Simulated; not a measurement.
# TiO2: a test of stability by relaxation, part 3 of 4

This session takes TiO2 and sets out to relax the cell and disturb the structure and relax it again.

DFT PBE, scalar-relativistic, plane waves, PAW.

## (4) Changed: n_extra_bands 1

input.yaml reads:

```yaml
crystal:
  lattice:
    - [4.643064511, 0.0, 0.0]
    - [0.0, 4.643064511, 0.0]
    - [0.0, 0.0, 2.964024399]
  atoms:
    - { symbol: Ti, position: [0.0, 0.0, 0.0] }
    - { symbol: Ti, position: [0.5, 0.5, 0.5] }
    - { symbol: O, position: [0.3051105258, 0.3051105258, 0.0] }
    - { symbol: O, position: [0.1948894742, 0.8051105258, 0.5] }
    - { symbol: O, position: [0.6948894742, 0.6948894742, 0.0] }
    - { symbol: O, position: [0.8051105258, 0.1948894742, 0.5] }
basis:
  ecutwfc: 420
kpoints:
  mp_grid: { grid: [6, 6, 10] }
hamiltonian:
  xc: pbe
scf:
  occupations: { method: gaussian, width: 0.02 }
  n_extra_bands: 1
output:
  forces: true
  eigenvalues: true
  stress: true
```

The run is started by

```console
$ dft run input.yaml --threads 1 --pin off --max-ram 2560MiB --backend cpu --events-out ev --progress --plain --runs-dir out
```

The program printed, cut to the lines that bear on the results:

```text
Warning: RAYON_NUM_THREADS=1 ignored (pool sized by the plan → 1); use --threads N
scf.n_extra_bands = 1 over 24 filled bands (N_el = 48.0): the run solves 25 bands
[...]
Pseudopotentials: kind: paw
Pseudopotential: Ti, paw, valence charge 12, recommended cutoff 420 eV (normal), Ti.paw
Pseudopotential: O, paw, valence charge 6, recommended cutoff 420 eV (normal), O.paw
Functional definition: PBE
[...]
Crystal: 6 atoms, lattice volume = 63.899 Å³
[...]
  atom   3  O      0.00137433     0.00137433     0.00000000
  atom   4  O     -0.00137433     0.00137433     0.00000000
  atom   5  O     -0.00137433    -0.00137433     0.00000000
  atom   6  O      0.00137433    -0.00137433     0.00000000
[...]
--- Stress (GPa, compression-positive) ---
        0.022496       0.000000       0.000000
        0.000000       0.022496       0.000000
        0.000000       0.000000      -0.012027
  P = ⅓ Tr σ = 0.0110 GPa (0.110 kbar)
--- Band table (eV; the first three rows and the last of 60) ---
[... band rows left out ...]
[...]
```

It took 3.7 s on 1 thread of Intel Xeon 6975P-C (Granite Rapids), shared host; peak memory 0.41 GiB.

| run | ending | energy change | pressure (GPa) | gap (eV) | force (eV/Å) | cycles | time |
| --- | --- | --- | --- | --- | --- | --- | --- |
| step 3 | converged | 0 | 0.0 | 1.86 | 0.00 | - | 35 s |
| variant | converged | 0.0 meV/atom | 0.0 | 1.86 | 0.00 | 7 | 3.7 s |

The changed band count doesn't alter the result here (within 0.5 meV/atom).

## (5) The reference: the undisturbed cell on the scan's mesh

input.yaml reads:

```yaml
crystal:
  lattice:
    - [4.643064511, 0.0, 0.0]
    - [0.0, 4.643064511, 0.0]
    - [0.0, 0.0, 2.964024399]
  atoms:
    - { symbol: Ti, position: [0.0, 0.0, 0.0] }
    - { symbol: Ti, position: [0.5, 0.5, 0.5] }
    - { symbol: O, position: [0.3051105258, 0.3051105258, 0.0] }
    - { symbol: O, position: [0.1948894742, 0.8051105258, 0.5] }
    - { symbol: O, position: [0.6948894742, 0.6948894742, 0.0] }
    - { symbol: O, position: [0.8051105258, 0.1948894742, 0.5] }
basis:
  ecutwfc: 420
kpoints:
  mp_grid: { grid: [6, 6, 8] }
hamiltonian:
  xc: pbe
scf:
  occupations: { method: gaussian, width: 0.05 }
output:
  forces: true
  stress: true
  eigenvalues: true
  write_density: true
  write_potential: true
  elf: true
  volumetric_format: npy
```

The run is started by

```console
$ dft run input.yaml --threads 1 --pin off --max-ram 2560MiB --backend cpu --events-out ev --progress --plain --runs-dir out
```

The program printed:

```text
Warning: RAYON_NUM_THREADS=1 ignored (pool sized by the plan → 1); use --threads N
[... 9 set-up lines as earlier in the session ...]
Crystal: 6 atoms, lattice volume = 63.899 Å³
Basis set: ecut = 420 eV, 1241 PW (Γ), exchange–correlation on 64×64×40 points (8 copies of the dense FFT grid, shifted against one another)
Bands: 30, of which v1, the nominal top of the filled ones, is band 24 counted from 1 (23 counted from 0)
[... 2 set-up lines as earlier in the session ...]
k-points: 50 of 288
[... 8 set-up lines as earlier in the session ...]
SCF iter   1: F=—  HF=-7277.304083 eV  |F-HF|=—  |Δ(HF+E_count)|=         —  Δρ=2.28e-3  dr2=2.19e-3  ethr=1.77e-3  ⟨swp⟩=4.9  Hψ=5985  notcnv=0
preconditioner: auto → Resta (q_TF=auto, 2.601 Å⁻¹)  ε∞=9.0  [insulator: Δε(μ)=1.836 eV  Ē_g=9.289 eV  σ=0.050 eV  W_gap=1.00  n_scr=18 (ndim 8)  ℏωp=26.3 eV  f_vac=0.021  D(μ)=0.00/eV (n_scr^D=0)  ε∞_Penn≈9.0]
SCF iter   2: F=—  HF=-7277.304759 eV  |F-HF|=—  |Δ(HF+E_count)|=   6.77e-4  Δρ=1.41e-3  dr2=7.11e-4  ethr=4.57e-6  ⟨swp⟩=2.5  Hψ=2825  notcnv=0
SCF iter   3: F=—  HF=-7277.304944 eV  |F-HF|=—  |Δ(HF+E_count)|=   1.84e-4  Δρ=6.81e-4  dr2=1.50e-4  ethr=1.48e-6  ⟨swp⟩=2.1  Hψ=1987  notcnv=0
SCF iter   4: F=—  HF=-7277.305117 eV  |F-HF|=—  |Δ(HF+E_count)|=   1.73e-4  Δρ=2.48e-4  dr2=2.57e-5  ethr=3.12e-7  ⟨swp⟩=2.7  Hψ=2463  notcnv=0
SCF iter   5: F=—  HF=-7277.305174 eV  |F-HF|=—  |Δ(HF+E_count)|=   5.76e-5  Δρ=5.00e-5  dr2=1.59e-6  ethr=5.36e-8  ⟨swp⟩=2.1  Hψ=2099  notcnv=0
SCF iter   6: F=-7277.305175 eV  HF=-7277.305175 eV  |F-HF|=3.02e-8  |Δ(HF+E_count)|=   8.06e-7  Δρ=8.22e-6  dr2=6.88e-8  ethr=2.08e-10  ⟨swp⟩=9.3  Hψ=10101  notcnv=0
SCF 1 converged in 6 iterations: F = -7277.305175 eV  dr2 = 6.88e-8
SCF converged after 6 iterations
Free energy (F): -7277.305175 eV
Harris-Foulkes:  -7277.305175 eV  (|F-HF|=3.02e-8)
Internal energy: -7277.305175 eV  (E = F + TS)
E sigma→0 (E₀):  -7277.305175 eV
Fermi energy:    9.692124 eV
--- Per-component energies (eV) ---
  E_band       = -406.838492
  E_kinetic    = 1244.040477
  E_local      = -3130.198418  (includes V_loc(G=0)·N_el)
  E_nonlocal   = 196.262084
  E_hartree    = 1190.605843
  E_xc         = -492.100812
  E_vxc        = -623.173369  (∫ρ·V_xc dr)
  E_paw        = -2721.454130  (= ΣΔE_a)
  E_vpaw       = -474.980969  (= ΣTr[D̂ρ^β])
  E_aug_tail   = 0.010243  (compensation charges beyond the density's cutoff)
  E_ewald      = -3564.470462
  E_smearing   = -0.000000  (= −TS)
  E_closure    = -0.000000  (closes the sum)
  Σ components = -7277.305175   (vs F -7277.305175, Δ=0.00e0)
--- Forces (eV/Å), atoms counted from 1 ---
  atom   1  Ti     0.00000000    -0.00000000     0.00000000
  atom   2  Ti     0.00000000     0.00000000     0.00000000
  atom   3  O      0.00144016     0.00144016     0.00000000
  atom   4  O     -0.00144016     0.00144016     0.00000000
  atom   5  O     -0.00144016    -0.00144016     0.00000000
  atom   6  O      0.00144016    -0.00144016     0.00000000
  max |Σ_I F_I| component: 1.73e-18 eV/Å
--- Stress (GPa, compression-positive) ---
        0.022513       0.000000       0.000000
        0.000000       0.022513       0.000000
        0.000000       0.000000      -0.010746
  P = ⅓ Tr σ = 0.0114 GPa (0.114 kbar)
--- Band table (eV; the first three rows and the last of 50) ---
  k-point 0: bands = ["-48.1373", "-48.1224", "-24.4349", "-24.4349", "-24.2837", "-24.2837", "-24.2424", "-24.2120", "-9.3134", "-8.1834", "-7.4959", "-7.4959", "3.1228", "3.5579", "4.0272", "5.0568", "5.0568", "6.2588", "6.2588", "6.8794", "8.1010", "8.3353", "8.3353", "8.7628", "10.6215", "10.9059", "11.1740", "11.2503", "11.2503", "13.0026"]
  k-point 1: bands = ["-48.1310", "-48.1173", "-24.4185", "-24.4185", "-24.3064", "-24.2807", "-24.2807", "-24.2792", "-9.1562", "-8.0947", "-7.5681", "-7.5681", "3.3461", "3.7261", "4.2042", "4.8829", "4.8829", "6.4214", "6.5692", "6.5692", "7.4842", "8.0351", "8.0351", "8.6990", "10.9803", "11.0473", "11.0686", "11.4387", "11.4387", "13.1176"]
  k-point 2: bands = ["-48.1156", "-48.1050", "-24.4579", "-24.4384", "-24.3770", "-24.3770", "-24.2749", "-24.2749", "-8.7494", "-7.9016", "-7.7417", "-7.7417", "3.9157", "4.1326", "4.7210", "4.7610", "4.7610", "5.5320", "6.3644", "7.0282", "7.0282", "7.3206", "7.3206", "8.3556", "10.9657", "11.2875", "11.5668", "11.8517", "11.8517", "12.7639"]
  k-point 49: bands = ["-48.0906", "-48.0906", "-24.6603", "-24.6603", "-24.3006", "-24.3006", "-24.2868", "-24.2868", "-8.0700", "-8.0700", "-7.7858", "-7.7858", "4.2022", "4.2022", "4.3040", "4.3040", "5.3282", "5.3282", "6.0571", "6.0571", "7.5540", "7.5540", "8.0966", "8.0966", "11.3183", "11.3183", "11.9315", "11.9315", "11.9667", "11.9667"]
```

It took 4.3 s on 1 thread of Intel Xeon 6975P-C (Granite Rapids), shared host; peak memory 0.42 GiB.

Density in a lattice plane of the grid's cell (edges 4.64 and 4.64 Å, at 0.000 of the third edge), which holds Ti and O.

Ten even steps from '0' (0.03 e/Å³) to '9' (10.00 e/Å³):
```
986200000000000000000368
553100000000000000000135
211000000000000011100011
000000000000001233210000
000000000000002456421000
000000000000012577631000
000000000000002466521000
000000000000001233210000
000000000000000111100000
000000000000000000000000
000000111100000000000000
000001233210000000000000
000012566420000000000000
000013677521000000000000
000012465420000000000000
000001233210000000000000
211000111000000000000011
553100000000000000000135
986300000000000000000268
997310000000000000001379
```
Columns run along the first of these edges and rows up along the second, over one cell in 24 and 20 even steps from the bottom left corner. Atoms in the plane (fractional): Ti at (0.00, 0.00), O at (0.31, 0.31), O at (0.69, 0.69).

ELF in the same plane.

Values, 12 rows by 12 columns:
```
0.48 0.65 0.23 0.03 0.03 0.02 0.08 0.39 0.54 0.28 0.23 0.69
0.41 0.23 0.04 0.05 0.03 0.04 0.41 0.76 0.83 0.82 0.37 0.23
0.04 0.03 0.05 0.05 0.03 0.10 0.66 0.82 0.60 0.71 0.82 0.28
0.06 0.03 0.03 0.03 0.04 0.13 0.65 0.80 0.39 0.60 0.83 0.54
0.03 0.02 0.04 0.10 0.13 0.09 0.35 0.76 0.80 0.82 0.76 0.39
0.01 0.08 0.41 0.66 0.65 0.35 0.11 0.35 0.65 0.66 0.41 0.08
0.03 0.39 0.76 0.82 0.80 0.76 0.35 0.09 0.13 0.10 0.04 0.02
0.06 0.54 0.83 0.60 0.39 0.80 0.65 0.13 0.04 0.03 0.03 0.03
0.04 0.28 0.82 0.71 0.60 0.82 0.66 0.10 0.03 0.05 0.05 0.03
0.41 0.23 0.37 0.82 0.83 0.76 0.41 0.04 0.03 0.05 0.04 0.23
0.48 0.69 0.23 0.28 0.54 0.39 0.08 0.02 0.03 0.03 0.23 0.65
0.00 0.48 0.41 0.04 0.06 0.03 0.01 0.03 0.06 0.04 0.41 0.48
```
Columns run along the first of these edges and rows up along the second, over one cell in 12 and 12 even steps from the bottom left corner. Atoms in the plane (fractional): Ti at (0.00, 0.00), O at (0.31, 0.31), O at (0.69, 0.69).

Both are smooth fields of the valence electrons: close to the nuclei they are not physical.

Maxima of ELF outside the ion cores: 0.83 in the shell around O, 0.6 Å from O.

Reference values: F = -7277.3052 eV; pressure 0.01 GPa; largest force 0.002 eV/Å; gap on the mesh 1.86 eV.

## (6) Changed: ecutrho_ratio 12, xc_grid 2

Edit input.yaml of step 5 so:

```diff
@@ -14,2 +14,4 @@
   ecutwfc: 420
+  ecutrho_ratio: 12
+  xc_grid: 2
 kpoints:
@@ -22,7 +24,3 @@
   forces: true
+  eigenvalues: true
   stress: true
-  eigenvalues: true
-  write_density: true
-  write_potential: true
-  elf: true
-  volumetric_format: npy
```

The run is started by

```console
$ dft run input.yaml --threads 1 --pin off --max-ram 2560MiB --backend cpu --events-out ev --progress --plain --runs-dir out
```

The program printed, cut to the lines that bear on the results:

```text
Warning: RAYON_NUM_THREADS=1 ignored (pool sized by the plan → 1); use --threads N
[...]
[... 4 set-up lines as earlier in the session ...]
[...]
Crystal: 6 atoms, lattice volume = 63.899 Å³
[...]
  atom   3  O      0.00144618     0.00144618     0.00000000
  atom   4  O     -0.00144618     0.00144618     0.00000000
  atom   5  O     -0.00144618    -0.00144618     0.00000000
  atom   6  O      0.00144618    -0.00144618     0.00000000
[...]
--- Stress (GPa, compression-positive) ---
        0.022477       0.000000       0.000000
        0.000000       0.022477       0.000000
        0.000000       0.000000      -0.010875
  P = ⅓ Tr σ = 0.0114 GPa (0.114 kbar)
--- Band table (eV; the first three rows and the last of 50) ---
[...]
```

Wall time 3.5 s (1 thread of Intel Xeon 6975P-C (Granite Rapids), shared host); peak memory 0.52 GiB.

| run | ending | energy change | pressure (GPa) | gap (eV) | force (eV/Å) | cycles | time |
| --- | --- | --- | --- | --- | --- | --- | --- |
| step 5 | converged | 0 | 0.0 | 1.86 | 0.00 | 6 | 4.3 s |
| variant | converged | 0.0 meV/atom | 0.0 | 1.86 | 0.00 | 6 | 3.5 s |

Changing the numerical grids leaves the energy as it was (0.0 meV/atom).

## (7) The disturbance

All atoms moved at random, sigma 0.05 Å a component. Displacements in the unstrained cell, with the mean shift removed:

| atom | ux (Å) | uy (Å) | uz (Å) |
| --- | --- | --- | --- |
| Ti1 | -0.010 | -0.001 | 0.026 |
| Ti2 | 0.006 | -0.001 | -0.043 |
| O3 | -0.010 | -0.025 | 0.067 |
| O4 | 0.054 | 0.005 | -0.083 |
| O5 | 0.003 | 0.039 | 0.094 |
| O6 | -0.042 | -0.016 | -0.061 |

## (8) Single point of the disturbed structure

input.yaml reads:

```yaml
crystal:
  lattice:
    - [4.643064511, 0.0, 0.0]
    - [0.0, 4.643064511, 0.0]
    - [0.0, 0.0, 2.964024399]
  atoms:
    - { symbol: Ti, position: [-0.0022443667, -0.0003198377, 0.008711679] }
    - { symbol: Ti, position: [0.5012076256, 0.4997879825, 0.4854925868] }
    - { symbol: O, position: [0.3029514723, 0.2998326115, 0.0226403897] }
    - { symbol: O, position: [0.2065929964, 0.8061054134, 0.4720049681] }
    - { symbol: O, position: [0.6954972373, 0.7032380316, 0.031726524] }
    - { symbol: O, position: [0.7959950352, 0.1913557986, 0.4794238525] }
basis:
  ecutwfc: 420
kpoints:
  mp_grid: { grid: [6, 6, 8] }
hamiltonian:
  xc: pbe
scf:
  occupations: { method: gaussian, width: 0.05 }
output:
  forces: true
  stress: true
  eigenvalues: true
```

The run is started by

```console
$ dft run input.yaml --threads 1 --pin off --max-ram 2560MiB --backend cpu --events-out ev --progress --plain --runs-dir out
```

The program printed, cut to the lines that bear on the results:

```text
Warning: RAYON_NUM_THREADS=1 ignored (pool sized by the plan → 1); use --threads N
[...]
[... 4 set-up lines as earlier in the session ...]
[...]
Crystal: 6 atoms, lattice volume = 63.899 Å³
[...]
  atom   3  O      0.14434894     0.44301700    -0.41579073
  atom   4  O     -0.62488289     0.15804669     0.60281570
  atom   5  O      0.05087504    -0.49391434    -0.71995062
  atom   6  O      0.48640957    -0.01395682     0.47555335
[...]
--- Stress (GPa, compression-positive) ---
        0.882342       0.278133      -0.461390
        0.278133       1.433839      -0.286943
       -0.461390      -0.286943       0.258855
  P = ⅓ Tr σ = 0.8583 GPa (8.583 kbar)
--- Band table (eV; the first three rows and the last of 148) ---
[...]
```

Wall time 18 s (1 thread of Intel Xeon 6975P-C (Granite Rapids), shared host); peak memory 0.52 GiB.

(Part 3 of 4 ends here.)
